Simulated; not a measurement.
# Zn3InGaO6: a Ga vacancy

What does a Ga vacancy do to the electrons of Zn3InGaO6? The defect is relaxed in a supercell and its densities are compared with the perfect crystal's.

Computed with an electronic-structure code (DFT PBE, scalar-relativistic, plane waves, PAW, unless a step's input says otherwise).

### 1 The starting structure

It takes space group R3m (No. 160, trigonal). The conventional cell has a = 3.337 Å, b = 3.337 Å, c = 42.125 Å, α = 90.00°, β = 90.00°, γ = 120.00°. Around Zn (site symmetry 3m) lie 4 O at 1.99 to 2.02 Å. Zn (site symmetry 3m) is surrounded by 4 O at 1.99 to 2.03 Å. Zn (site symmetry 3m) has 4 O at 2.00 to 2.02 Å as nearest neighbours. In (site symmetry 3m) is surrounded by 6 O at 2.22 Å. Around Ga (site symmetry 3m) lie 5 O at 1.93 to 2.00 Å. O (site symmetry 3m) is surrounded by 4 Zn at 2.00 to 2.02 Å. O (site symmetry 3m) is surrounded by 1 Ga at 2.00 Å and 3 Zn at 2.03 Å. Around O (site symmetry 3m) lie 1 Ga at 2.00 Å and 3 Zn at 2.02 Å. Only part of the 11 independent sites is listed.

Coordinates:

```
CELL_PARAMETERS angstrom
-3.33698 -5.77981 0.00000
3.33698 -5.77981 0.00000
0.00000 -1.92660 14.04152
ATOMIC_POSITIONS crystal
Zn 0.86952 0.86952 0.78291
Zn 0.86952 0.36952 0.78291
Zn 0.36952 0.86952 0.78291
Zn 0.36952 0.36952 0.78291
Zn 0.62944 0.62944 0.22335
Zn 0.62944 0.12944 0.22335
Zn 0.12944 0.62944 0.22335
Zn 0.12944 0.12944 0.22335
Zn 0.56714 0.56714 0.59718
Zn 0.56714 0.06714 0.59718
Zn 0.06714 0.56714 0.59718
Zn 0.06714 0.06714 0.59718
In 0.99955 0.99955 0.00269
In 0.99955 0.49955 0.00269
In 0.49955 0.99955 0.00269
In 0.49955 0.49955 0.00269
Ga 0.93141 0.93141 0.41152
Ga 0.93141 0.43141 0.41152
Ga 0.43141 0.93141 0.41152
Ga 0.43141 0.43141 0.41152
O 0.54340 0.54340 0.73961
O 0.54340 0.04340 0.73961
O 0.04340 0.54340 0.73961
O 0.04340 0.04340 0.73961
O 0.95512 0.95512 0.26926
O 0.95512 0.45512 0.26926
O 0.45512 0.95512 0.26926
O 0.45512 0.45512 0.26926
O 0.90764 0.90764 0.55416
O 0.90764 0.40764 0.55416
O 0.40764 0.90764 0.55416
O 0.40764 0.40764 0.55416
O 0.59787 0.59787 0.41280
O 0.59787 0.09787 0.41280
O 0.09787 0.59787 0.41280
O 0.09787 0.09787 0.41280
O 0.65305 0.65305 0.08169
O 0.65305 0.15305 0.08169
O 0.15305 0.65305 0.08169
O 0.15305 0.15305 0.08169
O 0.84586 0.84586 0.92484
O 0.84586 0.34586 0.92484
O 0.34586 0.84586 0.92484
O 0.34586 0.34586 0.92484
```

The runs take a perfect supercell of 44 atoms; the defect goes to fractional position (0.931, 0.931, 0.411).

### 2 The perfect supercell

File input.yaml:

```yaml
crystal:
  lattice:
    - [-3.336978, -5.779815, 1.0e-06]
    - [3.336978, -5.779815, 1.0e-06]
    - [0.0, -1.926605, 14.041519]
  atoms:
    - { symbol: Zn, position: [0.869515, 0.869515, 0.78291] }
    - { symbol: Zn, position: [0.869515, 0.369515, 0.78291] }
    - { symbol: Zn, position: [0.369515, 0.869515, 0.78291] }
    - { symbol: Zn, position: [0.369515, 0.369515, 0.78291] }
    - { symbol: Zn, position: [0.629442, 0.629442, 0.223347] }
    - { symbol: Zn, position: [0.629442, 0.129442, 0.223347] }
    - { symbol: Zn, position: [0.129442, 0.629442, 0.223347] }
    - { symbol: Zn, position: [0.129442, 0.129442, 0.223347] }
    - { symbol: Zn, position: [0.567136, 0.567136, 0.597183] }
    - { symbol: Zn, position: [0.567136, 0.067136, 0.597183] }
    - { symbol: Zn, position: [0.067136, 0.567136, 0.597183] }
    - { symbol: Zn, position: [0.067136, 0.067136, 0.597183] }
    - { symbol: In, position: [0.999552, 0.999552, 0.002688] }
    - { symbol: In, position: [0.999552, 0.499552, 0.002688] }
    - { symbol: In, position: [0.499552, 0.999552, 0.002688] }
    - { symbol: In, position: [0.499552, 0.499552, 0.002688] }
    - { symbol: Ga, position: [0.931414, 0.931414, 0.411517] }
    - { symbol: Ga, position: [0.931414, 0.431414, 0.411517] }
    - { symbol: Ga, position: [0.431414, 0.931414, 0.411517] }
    - { symbol: Ga, position: [0.431414, 0.431414, 0.411517] }
    - { symbol: O, position: [0.543398, 0.543398, 0.739613] }
    - { symbol: O, position: [0.543398, 0.043398, 0.739613] }
    - { symbol: O, position: [0.043398, 0.543398, 0.739613] }
    - { symbol: O, position: [0.043398, 0.043398, 0.739613] }
    - { symbol: O, position: [0.955124, 0.955124, 0.269256] }
    - { symbol: O, position: [0.955124, 0.455124, 0.269256] }
    - { symbol: O, position: [0.455124, 0.955124, 0.269256] }
    - { symbol: O, position: [0.455124, 0.455124, 0.269256] }
    - { symbol: O, position: [0.90764, 0.90764, 0.554161] }
    - { symbol: O, position: [0.90764, 0.40764, 0.554161] }
    - { symbol: O, position: [0.40764, 0.90764, 0.554161] }
    - { symbol: O, position: [0.40764, 0.40764, 0.554161] }
    - { symbol: O, position: [0.597866, 0.597866, 0.412804] }
    - { symbol: O, position: [0.597866, 0.097866, 0.412804] }
    - { symbol: O, position: [0.097866, 0.597866, 0.412804] }
    - { symbol: O, position: [0.097866, 0.097866, 0.412804] }
    - { symbol: O, position: [0.653052, 0.653052, 0.081688] }
    - { symbol: O, position: [0.653052, 0.153052, 0.081688] }
    - { symbol: O, position: [0.153052, 0.653052, 0.081688] }
    - { symbol: O, position: [0.153052, 0.153052, 0.081688] }
    - { symbol: O, position: [0.84586, 0.84586, 0.924839] }
    - { symbol: O, position: [0.84586, 0.34586, 0.924839] }
    - { symbol: O, position: [0.34586, 0.84586, 0.924839] }
    - { symbol: O, position: [0.34586, 0.34586, 0.924839] }
basis:
  ecutwfc: 420
  fft_grid_basis: typed
kpoints:
  mp_grid: { grid: [2, 2, 1] }
hamiltonian:
  xc: pbe
  pseudopotentials: { kind: paw }
scf:
  occupations: { method: gaussian, width: 0.05 }
output:
  forces: true
  stress: false
  eigenvalues: true
  bader: false
  write_density: true
  volumetric_format: npy
```

Run with:

```console
dft run input.yaml --threads 4 --pin off --max-ram 10240MiB --backend cpu --events-out ev --progress --plain --runs-dir out
```

The program printed (excerpt; [...] marks lines left out):

```text
Warning: RAYON_NUM_THREADS=4 ignored (pool sized by the plan → 4); use --threads N
[...]
Pseudopotentials: kind: paw
Pseudopotential: Zn, paw, valence charge 12, recommended cutoff 420 eV (normal), Zn.paw
Pseudopotential: In, paw, valence charge 13, recommended cutoff 420 eV (normal), In.paw
Pseudopotential: Ga, paw, valence charge 13, recommended cutoff 420 eV (normal), Ga.paw
Pseudopotential: O, paw, valence charge 6, recommended cutoff 420 eV (normal), O.paw
Functional definition: PBE
[...]
Crystal: 44 atoms, lattice volume = 541.641 Å³
Basis set: ecut = 420 eV, 10587 PW (Γ), exchange–correlation on 90×90×192 points (8 copies of the dense FFT grid, shifted against one another)
[...]
SCF iter  10: F=-90978.921458 eV  HF=-90978.921458 eV  |F-HF|=5.30e-9  |Δ(HF+E_count)|=   4.60e-8  Δρ=2.13e-6  dr2=2.15e-8  ethr=2.55e-11  ⟨swp⟩=9.7  Hψ=2935  notcnv=0
[...]
SCF converged after 10 iterations
Free energy (F): -90978.921458 eV
[...]
E sigma→0 (E₀):  -90978.921458 eV
Fermi energy:    7.830935 eV
[...]
--- Forces (eV/Å), atoms counted from 1 ---
  atom   1  Zn    -0.00000000    -0.00019918     0.02451962
  atom   2  Zn    -0.00000000    -0.00019918     0.02451962
  atom   3  Zn     0.00000000    -0.00019918     0.02451962
  atom   4  Zn    -0.00000000    -0.00019918     0.02451962
  atom   5  Zn     0.00000000     0.00019888     0.04016581
  atom   6  Zn     0.00000000     0.00019888     0.04016581
  atom   7  Zn     0.00000000     0.00019888     0.04016581
  atom   8  Zn    -0.00000000     0.00019888     0.04016581
[...]
--- Band table (eV) ---
[...]
```

Wall time 7.9 s (4 threads of Intel Xeon Platinum 8259CL at 2.50GHz (Skylake/Cascade Lake), shared host); peak memory 2.1 GiB.

### 3 Relaxing the defect cell

Atoms within 3.2 Å of the site are nudged at random by about 0.03 Å and given small starting moments, so that symmetry and spin can break.

input.yaml, as its differences from that of step 2:

```diff
@@ -22,3 +22,2 @@
     - { symbol: In, position: [0.499552, 0.499552, 0.002688] }
-    - { symbol: Ga, position: [0.931414, 0.931414, 0.411517] }
     - { symbol: Ga, position: [0.931414, 0.431414, 0.411517] }
@@ -30,3 +29,3 @@
     - { symbol: O, position: [0.043398, 0.043398, 0.739613] }
-    - { symbol: O, position: [0.955124, 0.955124, 0.269256] }
+    - { symbol: O, position: [0.956329464, 0.9536039847, 0.2701390347], spin: 0.5 }
     - { symbol: O, position: [0.955124, 0.455124, 0.269256] }
@@ -34,3 +33,3 @@
     - { symbol: O, position: [0.455124, 0.455124, 0.269256] }
-    - { symbol: O, position: [0.90764, 0.90764, 0.554161] }
+    - { symbol: O, position: [0.9089320431, 0.9108738616, 0.5523418704], spin: 0.5 }
     - { symbol: O, position: [0.90764, 0.40764, 0.554161] }
@@ -39,5 +38,5 @@
     - { symbol: O, position: [0.597866, 0.597866, 0.412804] }
-    - { symbol: O, position: [0.597866, 0.097866, 0.412804] }
-    - { symbol: O, position: [0.097866, 0.597866, 0.412804] }
-    - { symbol: O, position: [0.097866, 0.097866, 0.412804] }
+    - { symbol: O, position: [0.5987390856, 0.1012256201, 0.4115645063], spin: 0.5 }
+    - { symbol: O, position: [0.0964960417, 0.5977233177, 0.4112900394], spin: 0.5 }
+    - { symbol: O, position: [0.106887779, 0.0974908328, 0.4133873476], spin: 0.5 }
     - { symbol: O, position: [0.653052, 0.653052, 0.081688] }
@@ -50,2 +49,4 @@
     - { symbol: O, position: [0.34586, 0.34586, 0.924839] }
+magnetization:
+  spin_polarized: true
 basis:
@@ -63,5 +64,10 @@
   stress: false
-  eigenvalues: true
+  eigenvalues: false
   bader: false
-  write_density: true
+  write_density: false
   volumetric_format: npy
+  populations: true
+relax:
+  adjacent_minimum: "off"
+  max_steps: 30
+  f_tol: 0.05
```

Run with:

```console
dft run input.yaml --threads 4 --pin off --max-ram 10240MiB --backend cpu --events-out ev --progress --plain --runs-dir out
```

The program printed:

```text
settings of this run that can trade accuracy for cost: output.eigenvalues: false. Do not mix this run's numbers with those of runs without the same settings; the input reference describes each key
Warning: RAYON_NUM_THREADS=4 ignored (pool sized by the plan → 4); use --threads N
Engine: dft, x86_64-unknown-linux-gnu
[... 6 set-up lines as earlier in the session ...]
  parameter kappa = 0.804
  parameter beta = 0.06672455060314922
  exchange = pbe_x(kappa = kappa, mu = beta*pi^2/3)
  correlation = pbe_c(beta = beta)
Crystal: 43 atoms, lattice volume = 541.641 Å³
Basis set: ecut = 420 eV, 10587 PW (Γ), exchange–correlation on 90×90×192 points (8 copies of the dense FFT grid, shifted against one another)
Bands: 234, of which v1, the nominal top of the filled ones, is band 190 counted from 1 (189 counted from 0)
Symmetry: 1 space group operations
Space group: P1 (ITA 1), of the structure as read, at distance tolerance 8.2e-5 Å
Magnetic group: BNS 1.1 (UNI 1), of the structure as read, at distance tolerance 8.2e-5 Å
k-points: 4
Non-local potential: Zn, projectors of the file, l = 0: 2, l = 1: 2, l = 2: 3, l = 3: 1
Non-local potential: In, projectors of the file, l = 0: 2, l = 1: 2, l = 2: 2, l = 3: 2
Non-local potential: Ga, projectors of the file, l = 0: 2, l = 1: 2, l = 2: 3, l = 3: 1
Non-local potential: O, projectors of the file, l = 0: 2, l = 1: 2, l = 2: 1
PAW form: soft (Blöchl's): semilocal exchange-correlation on the pseudo side does not see the compensation charge
PAW one-centre angular grid: Zn, 590 points (default); XC on 64 Gauss nodes
PAW one-centre angular grid: In, 590 points (default); XC on 64 Gauss nodes
PAW one-centre angular grid: Ga, 590 points (default); XC on 64 Gauss nodes
PAW one-centre angular grid: O, 110 points (default); XC on 64 Gauss nodes
Initial density: superposition of atomic densities (chi_scale 0.1, normalization cell, long waves 67 % of neutral atoms (reshape's long-wave potential 1.67 eV rms, cloud 2.08 Å wide))
Starting moments: Σ|m| = 2.5 μB on 5 of 43 sites
Initial wavefunctions: pseudopotential atomic-orbital guess
Functional: x = pbe(κ = 0.804, μ = 0.2195149727645171), c = pbe(β = 0.06672455060314922)
SCF iter   1: F=—  HF=-87196.941744 eV  |F-HF|=—  |Δ(HF+E_count)|=         —  Δρ=5.04e-2 (↑4.82e-2 ↓5.04e-2)  dr2=3.32e1  dr2_m=4.10e-1  M=3.000 μB ∫|m|=3.193 μB  β_m=0.30  ethr=3.10e-3  ⟨swp⟩=6.0  Hψ=6789  notcnv=0
preconditioner: auto → Kerker (q_TF=auto, 2.571 Å⁻¹)  [metal: Δε(μ)=0.001 eV  Ē_g=15.061 eV  σ=0.050 eV  W_gap=0.01  n_scr=156 (ndim 8)  ℏωp=31.1 eV  f_vac=0.010  D(μ)=16.19/eV (n_scr^D=126)]
spin=Collinear: Kerker preconditioning applied to the charge; magnetization (m = ρ↑ − ρ↓) channel mixes plain (no charge-response kernel on spin).
SCF iter   2: F=—  HF=-87190.896160 eV  |F-HF|=—  |Δ(HF+E_count)|=    6.05e0  Δρ=3.17e-2 (↑2.92e-2 ↓3.17e-2)  dr2=1.39e1  dr2_m=3.09e-1  M=3.000 μB ∫|m|=3.189 μB  β_m=0.30  ethr=3.10e-3  ⟨swp⟩=2.0  Hψ=3254  notcnv=0  defer=306
SCF iter   3: F=—  HF=-87188.301807 eV  |F-HF|=—  |Δ(HF+E_count)|=    2.59e0  Δρ=2.51e-2 (↑1.32e-2 ↓2.51e-2)  dr2=8.27e0  dr2_m=5.01e-1  M=3.000 μB ∫|m|=3.225 μB  β_m=0.30  ethr=3.10e-3  ⟨swp⟩=2.2  Hψ=3207  notcnv=0  defer=306
SCF iter   4: F=—  HF=-87187.310021 eV  |F-HF|=—  |Δ(HF+E_count)|=   9.92e-1  Δρ=1.31e-2 (↑7.94e-3 ↓1.31e-2)  dr2=2.87e0  dr2_m=1.45e-1  M=3.000 μB ∫|m|=3.214 μB  β_m=0.30  ethr=2.18e-3  ⟨swp⟩=1.5  Hψ=2172  notcnv=0  defer=306
SCF iter   5: F=—  HF=-87187.071510 eV  |F-HF|=—  |Δ(HF+E_count)|=   2.39e-1  Δρ=1.33e-2 (↑5.22e-3 ↓1.33e-2)  dr2=2.10e0  dr2_m=2.18e-1  M=3.000 μB ∫|m|=3.243 μB  β_m=0.30  ethr=7.57e-4  ⟨swp⟩=2.0  Hψ=2957  notcnv=0  defer=306
[... 117 lines left out ...]
    - { symbol: Zn, position: [0.0691491894991543, 0.06887995268666644, 0.58314688157023] }
    - { symbol: In, position: [0.9988057160616074, 0.9986311033518195, 0.0017967170806144073] }
    - { symbol: In, position: [0.9983704742115244, 0.5017360530556066, -0.00020697527503754407] }
    - { symbol: In, position: [0.5018932560229766, 0.9982250384094288, -0.00021085278631845895] }
    - { symbol: In, position: [0.4998201619443829, 0.49966877337281246, 0.0018239839080271213] }
    - { symbol: Ga, position: [0.9355569481174705, 0.43066573824880133, 0.41082088403604183] }
    - { symbol: Ga, position: [0.4308366240101, 0.9354178990053649, 0.41083539229859983] }
    - { symbol: Ga, position: [0.43038235178694073, 0.4302610705398272, 0.4106169882010457] }
    - { symbol: O, position: [0.5426661486818658, 0.5425294305791986, 0.7451222390040034] }
    - { symbol: O, position: [0.5327404343624248, 0.04900654204746091, 0.7371232203409852] }
    - { symbol: O, position: [0.049071482031913694, 0.5326343047950499, 0.7371263160606513] }
    - { symbol: O, position: [0.0496320316121749, 0.0494322491618029, 0.7371638144348773] }
    - { symbol: O, position: [0.9600466660434114, 0.9598956469508143, 0.24457756623954857] }
    - { symbol: O, position: [0.9602060856409417, 0.4527955835752572, 0.2683025821462145] }
    - { symbol: O, position: [0.45302447765994996, 0.9600303040159375, 0.2683190667159419] }
    - { symbol: O, position: [0.45381997310231775, 0.45369871328700057, 0.26785255938314434] }
    - { symbol: O, position: [0.8996591202324394, 0.8994748669409979, 0.6049466561908351] }
    - { symbol: O, position: [0.8970892886734665, 0.4117501991508732, 0.5607409129054253] }
    - { symbol: O, position: [0.4119169613907362, 0.8969512969503287, 0.5607655613421041] }
    - { symbol: O, position: [0.4116026096296693, 0.4115379202862207, 0.5607676600511597] }
    - { symbol: O, position: [0.5988335031124317, 0.59870375151138, 0.4102065558553932] }
    - { symbol: O, position: [0.5850005722164044, 0.10194605102730393, 0.4270867698606547] }
    - { symbol: O, position: [0.10207256720012399, 0.5847859302391909, 0.42707827465864856] }
    - { symbol: O, position: [0.10244224368733626, 0.10223099683320705, 0.4278924633518183] }
    - { symbol: O, position: [0.6536557872417121, 0.6535307594975468, 0.08181386540907075] }
    - { symbol: O, position: [0.6507819241204885, 0.15318319636876154, 0.07911792023606348] }
    - { symbol: O, position: [0.15332115649511932, 0.6506086669883346, 0.07912721602304415] }
    - { symbol: O, position: [0.15487173222026646, 0.1547187135257579, 0.07901393137024251] }
    - { symbol: O, position: [0.8471926836503596, 0.847038372658542, 0.9172323252208078] }
    - { symbol: O, position: [0.845619705644765, 0.3458782519805892, 0.9239098825968345] }
    - { symbol: O, position: [0.3460672567539525, 0.8454497637978546, 0.9239064394066655] }
    - { symbol: O, position: [0.34592452185674977, 0.34579945796438866, 0.922970379897869] }
--- Löwdin populations: 43 sites ---
  site symbol       q [e]    m [muB]
     0     Zn     10.5326     0.0289
     1     Zn     10.5323     0.0185
     2     Zn     10.5323     0.0185
     3     Zn     10.5309     0.0207
     4     Zn     10.5373     0.0029
     5     Zn     10.5158     0.0108
     6     Zn     10.5158     0.0108
     7     Zn     10.5125     0.0138
     8     Zn     10.5163     0.0253
     9     Zn     10.4773     0.0542
    10     Zn     10.4772     0.0542
    11     Zn     10.4752     0.0562
    12     In     11.9055    -0.0069
    13     In     11.9091    -0.0046
    14     In     11.9091    -0.0046
    15     In     11.9012    -0.0038
    16     Ga     12.0890    -0.0126
    17     Ga     12.0890    -0.0127
    18     Ga     12.0896    -0.0127
    19      O      7.2072     0.0651
    20      O      7.1456     0.1888
    21      O      7.1457     0.1888
    22      O      7.1476     0.1837
    23      O      6.9985     0.4353
    24      O      7.0383     0.0266
    25      O      7.0383     0.0266
    26      O      7.0378     0.0287
    27      O      7.1033     0.2940
    28      O      7.0490     0.1313
    29      O      7.0492     0.1312
    30      O      7.0491     0.1326
    31      O      6.6938     0.0030
    32      O      6.7024     0.2193
    33      O      6.7024     0.2192
    34      O      6.6968     0.2351
    35      O      6.8519     0.0111
    36      O      6.8413     0.0365
    37      O      6.8412     0.0365
    38      O      6.8434     0.0501
    39      O      6.8269     0.0475
    40      O      6.8515     0.0245
    41      O      6.8515     0.0245
    42      O      6.8484     0.0474
  spilling = 0.006310 (of n_electrons = 379.000000)
settings of this run that can trade accuracy for cost: output.eigenvalues: false. Do not mix this run's numbers with those of runs without the same settings; the input reference describes each key
```

Wall time 3.6 min (4 threads of Intel Xeon Platinum 8259CL at 2.50GHz (Skylake/Cascade Lake), shared host); peak memory 2.9 GiB.

| step | energy from step 1 (eV) | largest force component (eV/Å) |
| --- | --- | --- |
| 1 | 0.000 | 1.453 |
| 2 | -0.432 | 0.836 |
| 3 | -0.763 | 0.657 |
| 4 | -0.900 | 0.223 |
| 5 | -0.959 | 0.272 |
| 6 | -0.870 | 0.507 |
| 7 | -0.997 | 0.154 |
| 8 | -0.999 | 0.040 |
| 9 | -0.999 | 0.040 |

(Part 1 of 3 ends here.)
